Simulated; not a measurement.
**C₆H₉B: single points with varied inputs**

How do the results and run time of C₆H₉B respond when the settings are drawn wide?

Program: an electronic-structure code, Gaussian basis. Level of theory: the settings change from run to run. These are calculated values, not measurements.

### 1 The relaxed structure

An earlier PBE0-D4 in a triple-zeta def2 set relaxation fixed the geometry.

SMILES `C=CB(C=C)C=C`, 16 atoms, charge 0, spin multiplicity 1.

Atoms are counted from 1 here; the program's logs count them from 0.

Bond lengths: C1–C2 1.336 Å, C1–H8 1.086 Å, C1–H9 1.086 Å, C2–B3 1.555 Å, C2–H10 1.089 Å, B3–C4 1.555 Å, B3–C6 1.555 Å, C4–C5 1.336 Å, C4–H11 1.089 Å, C5–H12 1.086 Å, C5–H13 1.086 Å, C6–C7 1.336 Å, C6–H14 1.089 Å, C7–H15 1.086 Å, C7–H16 1.086 Å. Angles: C2–C1–H8 121.9°, C2–C1–H9 122.4°, H8–C1–H9 115.7°, C1–C2–B3 124.1°, C1–C2–H10 116.0°, B3–C2–H10 119.8°, C2–B3–C4 120.0°, C2–B3–C6 120.0°, C4–B3–C6 120.0°, B3–C4–C5 124.1°, B3–C4–H11 119.8°, C5–C4–H11 116.0°, C4–C5–H12 122.4°, C4–C5–H13 121.9°, H12–C5–H13 115.7°, B3–C6–C7 124.1°, B3–C6–H14 119.8°, C7–C6–H14 116.0° and more.

### 2 wB97X-V/6-31G*

Options: multiplicity 3, high accuracy.

Input file in.yaml:

```yaml
crystal:
  periodic: [false, false, false]
  atoms:
    - {symbol: C, position_ang: [1.178016, -1.427706, 1.762368]}
    - {symbol: C, position_ang: [1.244169, -0.540047, 0.766439]}
    - {symbol: B, position_ang: [0.014850, -0.053738, -0.052684]}
    - {symbol: C, position_ang: [0.175739, 1.095305, -1.088299]}
    - {symbol: C, position_ang: [1.293136, 1.809462, -1.248278]}
    - {symbol: C, position_ang: [-1.375637, -0.715551, 0.164533]}
    - {symbol: C, position_ang: [-2.508585, -0.279417, -0.392599]}
    - {symbol: H, position_ang: [0.239247, -1.882217, 2.063890]}
    - {symbol: H, position_ang: [2.054166, -1.736047, 2.325989]}
    - {symbol: H, position_ang: [2.233741, -0.141630, 0.546003]}
    - {symbol: H, position_ang: [-0.661537, 1.367215, -1.729868]}
    - {symbol: H, position_ang: [1.368738, 2.617455, -1.970642]}
    - {symbol: H, position_ang: [2.183476, 1.621352, -0.656114]}
    - {symbol: H, position_ang: [-1.466613, -1.583247, 0.816749]}
    - {symbol: H, position_ang: [-2.527587, 0.580419, -1.055241]}
    - {symbol: H, position_ang: [-3.468117, -0.754410, -0.208046]}
basis:
  gaussian: {orbitals: "6-31G*"}
magnetization: {spin_polarized: true, initial_magnetization: 2}
hamiltonian: {xc: {name: wB97X-V}}
accuracy: high
output: {forces: true}
```

Command:

```bash
> dft run in.yaml --threads 2 --pin off --events-out ev --progress --plain --max-ram 32768MiB --backend cpu
```

The log of the run:

```text
Functional definition: wB97X-V
  name "wB97X-V"
  cite "Mardirossian & Head-Gordon, Phys. Chem. Chem. Phys. 16, 9904 (2014) doi:10.1039/C3CP54374A"
  cite "Becke, J. Chem. Phys. 107, 8554 (1997) doi:10.1063/1.475007"
  cite "Vydrov & Van Voorhis, J. Chem. Phys. 133, 244103 (2010) doi:10.1063/1.3521275"
  parameter omega = 0.3/bohr
  parameter cx = 0.167
  parameter cx1 = 0.603
  parameter cx2 = 1.194
  parameter css0 = 0.556
  parameter css1 = -0.257
  parameter cos0 = 1.219
  parameter cos1 = -1.850
  parameter b = 6.0
  parameter c = 0.01
  exchange = spin_sum(e_x_unif_sr(omega)*poly(b97_u_x, 1 - cx, cx1, cx2)) + cx*exact_x_sr(omega) + exact_x_lr(omega)
  correlation = spin_sum(e_c_pw_same_spin*poly(b97_u_same, css0, css1))
      + integral(e_c_pw_opposite_spin*poly(b97_u_opposite, cos0, cos1)) + vv10(b, c)
2942 factors; integrals over basis functions are off by at most 8.5e-9 eV
479 factors; integrals over basis functions are off by at most 2.4e-9 eV
mean field evaluation 1: about -7032.8799 eV, gradient 2.6e1 eV
mean field evaluation 2: about -7035.4509 eV, gradient 1.5e1 eV
mean field evaluation 4: about -7036.6694 eV, gradient 1.5e0 eV
mean field evaluation 8: about -7036.9133 eV, gradient 4.7e-1 eV
mean field evaluation 16: about -7037.3463 eV, gradient 1.3e-2 eV
mean field -7037.34633553 eV, -258.6177077462 hartree, gradient 2.3e-8 eV, S^2 2.017424; 2 other end points of the search recorded, 0 dependent functions left out
the calculation of the forces begins
reference -7037.34633540 eV, -258.6177077413 hartree; 26, 24 occupied and 97, 99 virtual orbitals, 2942 factors
Total energy: -7037.34633540 eV, -258.6177077413 hartree
Atom 0 at     1.178016    -1.427706     1.762368 Å, force     0.069060    -0.259109     0.303256 eV/Å
Atom 1 at     1.244169    -0.540047     0.766439 Å, force     0.068155     0.346581    -0.309778 eV/Å
Atom 2 at     0.014850    -0.053738    -0.052684 Å, force    -0.236198     0.316192    -0.473007 eV/Å
Atom 3 at     0.175739     1.095305    -1.088299 Å, force    -6.736568    -5.168926     1.875631 eV/Å
Atom 4 at     1.293136     1.809462    -1.248278 Å, force     7.072350     4.816439    -1.341029 eV/Å
Atom 5 at    -1.375637    -0.715551     0.164533 Å, force     0.179455    -0.000089    -0.021014 eV/Å
Atom 6 at    -2.508585    -0.279417    -0.392599 Å, force    -0.422552     0.019013    -0.076689 eV/Å
Atom 7 at     0.239247    -1.882217     2.063890 Å, force    -0.103314    -0.059441     0.072642 eV/Å
Atom 8 at     2.054166    -1.736047     2.325989 Å, force     0.113294    -0.074653     0.087759 eV/Å
Atom 9 at     2.233741    -0.141630     0.546003 Å, force     0.228282     0.025081     0.012800 eV/Å
Atom 10 at    -0.661537     1.367215    -1.729868 Å, force    -0.145597    -0.043501    -0.052704 eV/Å
Atom 11 at     1.368738     2.617455    -1.970642 Å, force     0.098239     0.076816    -0.040595 eV/Å
Atom 12 at     2.183476     1.621352    -0.656114 Å, force     0.061519     0.040861    -0.005097 eV/Å
Atom 13 at    -1.466613    -1.583247     0.816749 Å, force    -0.016025    -0.125990     0.086282 eV/Å
Atom 14 at    -2.527587     0.580419    -1.055241 Å, force    -0.070965     0.136360    -0.093107 eV/Å
Atom 15 at    -3.468117    -0.754410    -0.208046 Å, force    -0.159134    -0.045634    -0.025349 eV/Å
Dipole moment:     0.106249     0.273773    -0.204016 e Å
```

Run time: 67 s. Hardware: 2 threads of AMD EPYC 7R13, shared host; peak memory 1.4 GiB.

Largest force 8.696 eV/Å, dipole 1.72 D, ⟨S²⟩ 2.017.

### 3 B3LYP/def2-SVP

This run has charge -1, multiplicity 2, atoms shaken by 0.15 Å.

Input file in.yaml:

```yaml
crystal:
  periodic: [false, false, false]
  atoms:
    - {symbol: C, position_ang: [1.289591, -1.459537, 1.789336]}
    - {symbol: C, position_ang: [1.352772, -0.721330, 0.875216]}
    - {symbol: B, position_ang: [-0.389602, -0.059460, 0.035310]}
    - {symbol: C, position_ang: [0.186113, 1.152910, -1.419249]}
    - {symbol: C, position_ang: [1.161431, 1.823274, -1.169559]}
    - {symbol: C, position_ang: [-1.162989, -0.760193, 0.271224]}
    - {symbol: C, position_ang: [-2.379521, -0.243664, -0.405336]}
    - {symbol: H, position_ang: [0.265842, -2.078117, 2.213638]}
    - {symbol: H, position_ang: [1.808512, -1.870764, 2.364328]}
    - {symbol: H, position_ang: [2.097760, -0.154854, 0.760403]}
    - {symbol: H, position_ang: [-0.712227, 1.325650, -1.505286]}
    - {symbol: H, position_ang: [1.381325, 2.624965, -1.753188]}
    - {symbol: H, position_ang: [2.059296, 1.643255, -0.398485]}
    - {symbol: H, position_ang: [-1.439255, -1.463080, 0.560099]}
    - {symbol: H, position_ang: [-2.376745, 0.701986, -1.115471]}
    - {symbol: H, position_ang: [-3.723620, -0.838292, -0.029422]}
basis:
  gaussian: {orbitals: def2-SVP}
total_charge: -1
magnetization: {spin_polarized: true, initial_magnetization: 1}
hamiltonian: {xc: {name: B3LYP}}
output: {forces: true}
```

Same command.

The log of the run:

```text
Functional definition: B3LYP
  name "B3LYP"
  cite "Stephens, Devlin, Chabalowski & Frisch, J. Phys. Chem. 98, 11623 (1994) doi:10.1021/j100096a001"
  cite "Becke, Phys. Rev. A 38, 3098 (1988) doi:10.1103/PhysRevA.38.3098"
  cite "Lee, Yang & Parr, Phys. Rev. B 37, 785 (1988) doi:10.1103/PhysRevB.37.785"
  cite "Vosko, Wilk & Nusair, Can. J. Phys. 58, 1200 (1980) doi:10.1139/p80-159"
  parameter a0 = 0.2
  parameter ax = 0.72
  parameter ac = 0.81
  exchange = (1 - a0 - ax)*slater_x + ax*b88_x + a0*exact_x
  correlation = (1 - ac)*vwn_rpa_c + ac*lyp_c
1480 factors; integrals over basis functions are off by at most 1.2e-3 eV
mean field evaluation 1: about -7002.9677 eV, gradient 5.5e1 eV
mean field evaluation 2: about -6978.8811 eV, gradient 8.2e1 eV
mean field evaluation 4: about -7018.0577 eV, gradient 7.8e0 eV
mean field evaluation 8: about -7018.7281 eV, gradient 1.1e0 eV
mean field evaluation 16: about -7018.7354 eV, gradient 4.5e-3 eV
mean field -7018.73542760 eV, -257.9337694945 hartree, gradient 3.3e-5 eV, S^2 0.758462; 0 other end points of the search recorded, 0 dependent functions left out
the calculation of the forces begins
reference -7018.73574350 eV, -257.9337811035 hartree; 26, 25 occupied and 117, 118 virtual orbitals, 1480 factors
Total energy: -7018.73574350 eV, -257.9337811035 hartree
Atom 0 at     1.289591    -1.459537     1.789336 Å, force   -11.558617    -4.817361     2.599741 eV/Å
Atom 1 at     1.352772    -0.721330     0.875216 Å, force    -7.528171     5.884164    -9.092925 eV/Å
Atom 2 at    -0.389602    -0.059460     0.035310 Å, force    35.643119    25.145735    -9.655804 eV/Å
Atom 3 at     0.186113     1.152910    -1.419249 Å, force    -0.738119    -9.039287     5.565554 eV/Å
Atom 4 at     1.161431     1.823274    -1.169559 Å, force     9.362857     2.958470     3.348443 eV/Å
Atom 5 at    -1.162989    -0.760193     0.271224 Å, force   -25.429425    -5.163714    -1.258203 eV/Å
Atom 6 at    -2.379521    -0.243664    -0.405336 Å, force    -3.858221    -0.121785    -0.596232 eV/Å
Atom 7 at     0.265842    -2.078117     2.213638 Å, force     0.865873     1.280654    -1.477073 eV/Å
Atom 8 at     1.808512    -1.870764     2.364328 Å, force    10.031986    -5.799141     9.282675 eV/Å
Atom 9 at     2.097760    -0.154854     0.760403 Å, force     6.983313     4.424482    -1.697577 eV/Å
Atom 10 at    -0.712227     1.325650    -1.505286 Å, force    -9.383285     2.474797    -3.653010 eV/Å
Atom 11 at     1.381325     2.624965    -1.753188 Å, force     1.051002     3.500660    -1.976274 eV/Å
Atom 12 at     2.059296     1.643255    -0.398485 Å, force    -1.739847    -0.195680    -1.339874 eV/Å
Atom 13 at    -1.439255    -1.463080     0.560099 Å, force    -6.757123   -20.468670     9.558719 eV/Å
Atom 14 at    -2.376745     0.701986    -1.115471 Å, force    -0.595074    -1.934023     1.554173 eV/Å
Atom 15 at    -3.723620    -0.838292    -0.029422 Å, force     3.649731     1.870699    -1.162335 eV/Å
Dipole moment:     0.337098     0.351664    -0.146931 e Å
```

It took 7.5 s on 2 threads of AMD EPYC 7R13, shared host; peak memory 0.52 GiB.

Largest force 44.676 eV/Å, ⟨S²⟩ 0.758.

### 4 B2GP-PLYP/pcseg-2

Input file in.yaml:

```yaml
crystal:
  periodic: [false, false, false]
  atoms:
    - {symbol: C, position_ang: [1.178016, -1.427706, 1.762368]}
    - {symbol: C, position_ang: [1.244169, -0.540047, 0.766439]}
    - {symbol: B, position_ang: [0.014850, -0.053738, -0.052684]}
    - {symbol: C, position_ang: [0.175739, 1.095305, -1.088299]}
    - {symbol: C, position_ang: [1.293136, 1.809462, -1.248278]}
    - {symbol: C, position_ang: [-1.375637, -0.715551, 0.164533]}
    - {symbol: C, position_ang: [-2.508585, -0.279417, -0.392599]}
    - {symbol: H, position_ang: [0.239247, -1.882217, 2.063890]}
    - {symbol: H, position_ang: [2.054166, -1.736047, 2.325989]}
    - {symbol: H, position_ang: [2.233741, -0.141630, 0.546003]}
    - {symbol: H, position_ang: [-0.661537, 1.367215, -1.729868]}
    - {symbol: H, position_ang: [1.368738, 2.617455, -1.970642]}
    - {symbol: H, position_ang: [2.183476, 1.621352, -0.656114]}
    - {symbol: H, position_ang: [-1.466613, -1.583247, 0.816749]}
    - {symbol: H, position_ang: [-2.527587, 0.580419, -1.055241]}
    - {symbol: H, position_ang: [-3.468117, -0.754410, -0.208046]}
basis:
  gaussian: {orbitals: pcseg-2}
hamiltonian: {xc: {name: B2GP-PLYP}}
output: {forces: true}
```

Command:

```bash
> dft run in.yaml --threads 2 --pin off --events-out ev --progress --plain --max-ram 32768MiB --backend cuda --devices 0, --max-vram 18GiB
```

The log of the run:

```text
Functional definition: B2GP-PLYP
  name "B2GP-PLYP"
  cite "Karton, Tarnopolsky, Lamère, Schatz & Martin, J. Phys. Chem. A 112, 12868 (2008) doi:10.1021/jp801805p"
  cite "Becke, Phys. Rev. A 38, 3098 (1988) doi:10.1103/PhysRevA.38.3098"
  cite "Lee, Yang & Parr, Phys. Rev. B 37, 785 (1988) doi:10.1103/PhysRevB.37.785"
  parameter a = 0.65
  parameter c = 0.36
  exchange = (1 - a)*b88_x + a*exact_x
  correlation = (1 - c)*lyp_c + c*(mp2_os + mp2_ss)
1965 factors; integrals over basis functions are off by at most 1.6e-3 eV
mean field evaluation 1: about -7017.9871 eV, gradient 5.5e1 eV
mean field evaluation 2: about -7018.2283 eV, gradient 5.5e1 eV
mean field evaluation 4: about -7025.6440 eV, gradient 5.1e0 eV
mean field evaluation 8: about -7025.7136 eV, gradient 1.6e-1 eV
mean field evaluation 16: about -7025.7137 eV, gradient 6.8e-5 eV
mean field -7025.71369130 eV, -258.1902159556 hartree, gradient 6.4e-6 eV, S^2 0.000000; 0 other end points of the search recorded, 0 dependent functions left out
7 core orbitals not correlated: weight in the atoms' cores, before any rotation towards them, 1.000 or more for the frozen orbitals, at most 0.000 for the correlated occupied ones
reference -7025.71385195 eV, -258.1902218592 hartree; 18, 18 occupied and 311, 311 virtual orbitals, 1965 factors
second order -32.92336686 eV of doubles, -0.00000000 eV of singles
the calculation of the forces begins
Total energy: -7037.56626402 eV, -258.6257899689 hartree
Atom 0 at     1.178016    -1.427706     1.762368 Å, force    -0.019291    -0.239348     0.279027 eV/Å
Atom 1 at     1.244169    -0.540047     0.766439 Å, force     0.196024     0.157574    -0.145055 eV/Å
Atom 2 at     0.014850    -0.053738    -0.052684 Å, force    -0.000288     0.002094     0.002257 eV/Å
Atom 3 at     0.175739     1.095305    -1.088299 Å, force    -0.266976    -0.023301    -0.111561 eV/Å
Atom 4 at     1.293136     1.809462    -1.248278 Å, force     0.304855     0.201411    -0.039367 eV/Å
Atom 5 at    -1.375637    -0.715551     0.164533 Å, force     0.095485    -0.212674     0.173117 eV/Å
Atom 6 at    -2.508585    -0.279417    -0.392599 Å, force    -0.313386     0.124497    -0.147367 eV/Å
Atom 7 at     0.239247    -1.882217     2.063890 Å, force     0.194605     0.092372    -0.056082 eV/Å
Atom 8 at     2.054166    -1.736047     2.325989 Å, force    -0.166840     0.060196    -0.112049 eV/Å
Atom 9 at     2.233741    -0.141630     0.546003 Å, force    -0.184895    -0.087293     0.053882 eV/Å
Atom 10 at    -0.661537     1.367215    -1.729868 Å, force     0.171584    -0.041501     0.116187 eV/Å
Atom 11 at     1.368738     2.617455    -1.970642 Å, force    -0.017202    -0.157888     0.137041 eV/Å
Atom 12 at     2.183476     1.621352    -0.656114 Å, force    -0.180127     0.044321    -0.121802 eV/Å
Atom 13 at    -1.466613    -1.583247     0.816749 Å, force     0.001479     0.166523    -0.129967 eV/Å
Atom 14 at    -2.527587     0.580419    -1.055241 Å, force    -0.002165    -0.175037     0.137021 eV/Å
Atom 15 at    -3.468117    -0.754410    -0.208046 Å, force     0.187139     0.088054    -0.035280 eV/Å
Dipole moment:    -0.004171     0.013471     0.014463 e Å
```

Wall time 23 s (1 × H100 (card shared with other runs) with 2 threads of AMD EPYC 7R13, shared host); peak host memory 1.7 GiB.

Largest force 0.368 eV/Å, dipole 0.10 D.

### 5 r2SCAN0/def2-TZVPP

This run has coordinates scaled by 1.05, finite nuclei, D3(BJ) dispersion, relativity set to scalar, high accuracy, the search for lower states set to light.

Input file in.yaml:

```yaml
crystal:
  periodic: [false, false, false]
  atoms:
    - {symbol: C, position_ang: [1.236917, -1.499091, 1.850487]}
    - {symbol: C, position_ang: [1.306378, -0.567049, 0.804761]}
    - {symbol: B, position_ang: [0.015592, -0.056425, -0.055318]}
    - {symbol: C, position_ang: [0.184526, 1.150070, -1.142714]}
    - {symbol: C, position_ang: [1.357792, 1.899935, -1.310692]}
    - {symbol: C, position_ang: [-1.444419, -0.751328, 0.172760]}
    - {symbol: C, position_ang: [-2.634014, -0.293387, -0.412229]}
    - {symbol: H, position_ang: [0.251209, -1.976327, 2.167085]}
    - {symbol: H, position_ang: [2.156874, -1.822850, 2.442288]}
    - {symbol: H, position_ang: [2.345428, -0.148712, 0.573303]}
    - {symbol: H, position_ang: [-0.694614, 1.435576, -1.816361]}
    - {symbol: H, position_ang: [1.437175, 2.748328, -2.069174]}
    - {symbol: H, position_ang: [2.292650, 1.702420, -0.688920]}
    - {symbol: H, position_ang: [-1.539944, -1.662410, 0.857586]}
    - {symbol: H, position_ang: [-2.653966, 0.609440, -1.108003]}
    - {symbol: H, position_ang: [-3.641523, -0.792131, -0.218449]}
basis:
  gaussian: {orbitals: def2-TZVPP, nuclear_model: gaussian}
hamiltonian: {xc: {name: r2SCAN0}, dispersion: d3bj, pseudopotentials: {relativity: scalar}}
accuracy: high
scf: {lower_state_search: light}
output: {forces: true}
```

The command is unchanged.

The log of the run:

```text
Warning: the engine holds no damping parameters fitted to this dispersion correction and functional, so the run takes those fitted to r2scan0 beside the three-body term, which d3bj leaves out (hamiltonian.dispersion, under Limitations)
Functional definition: r2SCAN0
  name "r2SCAN0"
  cite "Bursch, Neugebauer, Ehlert & Grimme, J. Chem. Phys. 156, 134105 (2022) doi:10.1063/5.0086040"
  cite "Furness, Kaplan, Ning, Perdew & Sun, J. Phys. Chem. Lett. 11, 8208 (2020) doi:10.1021/acs.jpclett.0c02405"
  cite "Furness, Kaplan, Ning, Perdew & Sun, J. Phys. Chem. Lett. 11, 9248 (2020) doi:10.1021/acs.jpclett.0c03077"
  parent r2scan
  parameter a = 0.25
  parameter k0 = 0.174
  parameter k1 = 0.065
  parameter a1 = 4.9479
  exchange = (1 - a)*r2scan_x(k0 = k0, k1 = k1, a1 = a1) + a*exact_x
  correlation = r2scan_c
6222 factors; integrals over basis functions are off by at most 1.3e-7 eV
mean field evaluation 1: about -7032.3490 eV, gradient 6.2e1 eV
mean field evaluation 2: about -7032.1771 eV, gradient 6.1e1 eV
mean field evaluation 4: about -7041.8489 eV, gradient 5.3e0 eV
mean field evaluation 8: about -7042.1032 eV, gradient 1.3e-1 eV
mean field evaluation 16: about -7042.1032 eV, gradient 6.8e-5 eV
mean field -7042.10321805 eV, -258.7925199543 hartree, gradient 6.4e-8 eV, S^2 0.000000; 0 other end points of the search recorded, 0 dependent functions left out
the calculation of the forces begins
reference -7042.10321893 eV, -258.7925199866 hartree; 25, 25 occupied and 318, 318 virtual orbitals, 6222 factors
Total energy: -7042.22582028 eV, -258.7970255032 hartree
Relativity: scalar
Atom 0 at     1.236917    -1.499091     1.850487 Å, force     0.019241     1.114261    -1.253224 eV/Å
Atom 1 at     1.306378    -0.567049     0.804761 Å, force    -0.054873    -1.125812     1.307731 eV/Å
Atom 2 at     0.015592    -0.056425    -0.055318 Å, force    -0.004453     0.015223     0.016021 eV/Å
Atom 3 at     0.184526     1.150070    -1.142714 Å, force     1.419829     0.958958    -0.213134 eV/Å
Atom 4 at     1.357792     1.899935    -1.310692 Å, force    -1.376798    -0.924884     0.251454 eV/Å
Atom 5 at    -1.444419    -0.751328     0.172760 Å, force    -1.485805     0.554878    -0.682900 eV/Å
Atom 6 at    -2.634014    -0.293387    -0.412229 Å, force     1.452364    -0.496063     0.676640 eV/Å
Atom 7 at     0.251209    -1.976327     2.167085 Å, force     1.572162     0.815386    -0.560606 eV/Å
Atom 8 at     2.156874    -1.822850     2.442288 Å, force    -1.456816     0.564179    -0.998532 eV/Å
Atom 9 at     2.345428    -0.148712     0.573303 Å, force    -1.641475    -0.688513     0.396095 eV/Å
Atom 10 at    -0.694614     1.435576    -1.816361 Å, force     1.422657    -0.428262     1.057336 eV/Å
Atom 11 at     1.437175     2.748328    -2.069174 Å, force    -0.190048    -1.389783     1.212450 eV/Å
Atom 12 at     2.292650     1.702420    -0.688920 Å, force    -1.555251     0.274381    -0.977185 eV/Å
Atom 13 at    -1.539944    -1.662410     0.857586 Å, force     0.115131     1.450836    -1.098503 eV/Å
Atom 14 at    -2.653966     0.609440    -1.108003 Å, force     0.098332    -1.460405     1.143444 eV/Å
Atom 15 at    -3.641523    -0.792131    -0.218449 Å, force     1.665804     0.765622    -0.277086 eV/Å
Dipole moment:    -0.004783     0.015448     0.016552 e Å
```

Wall time 28 s (1 × H100 (card shared with other runs) with 2 threads of AMD EPYC 7R13, shared host); peak host memory 1.5 GiB.

Largest force 1.858 eV/Å, dipole 0.11 D.

[end of part 1 of 2]
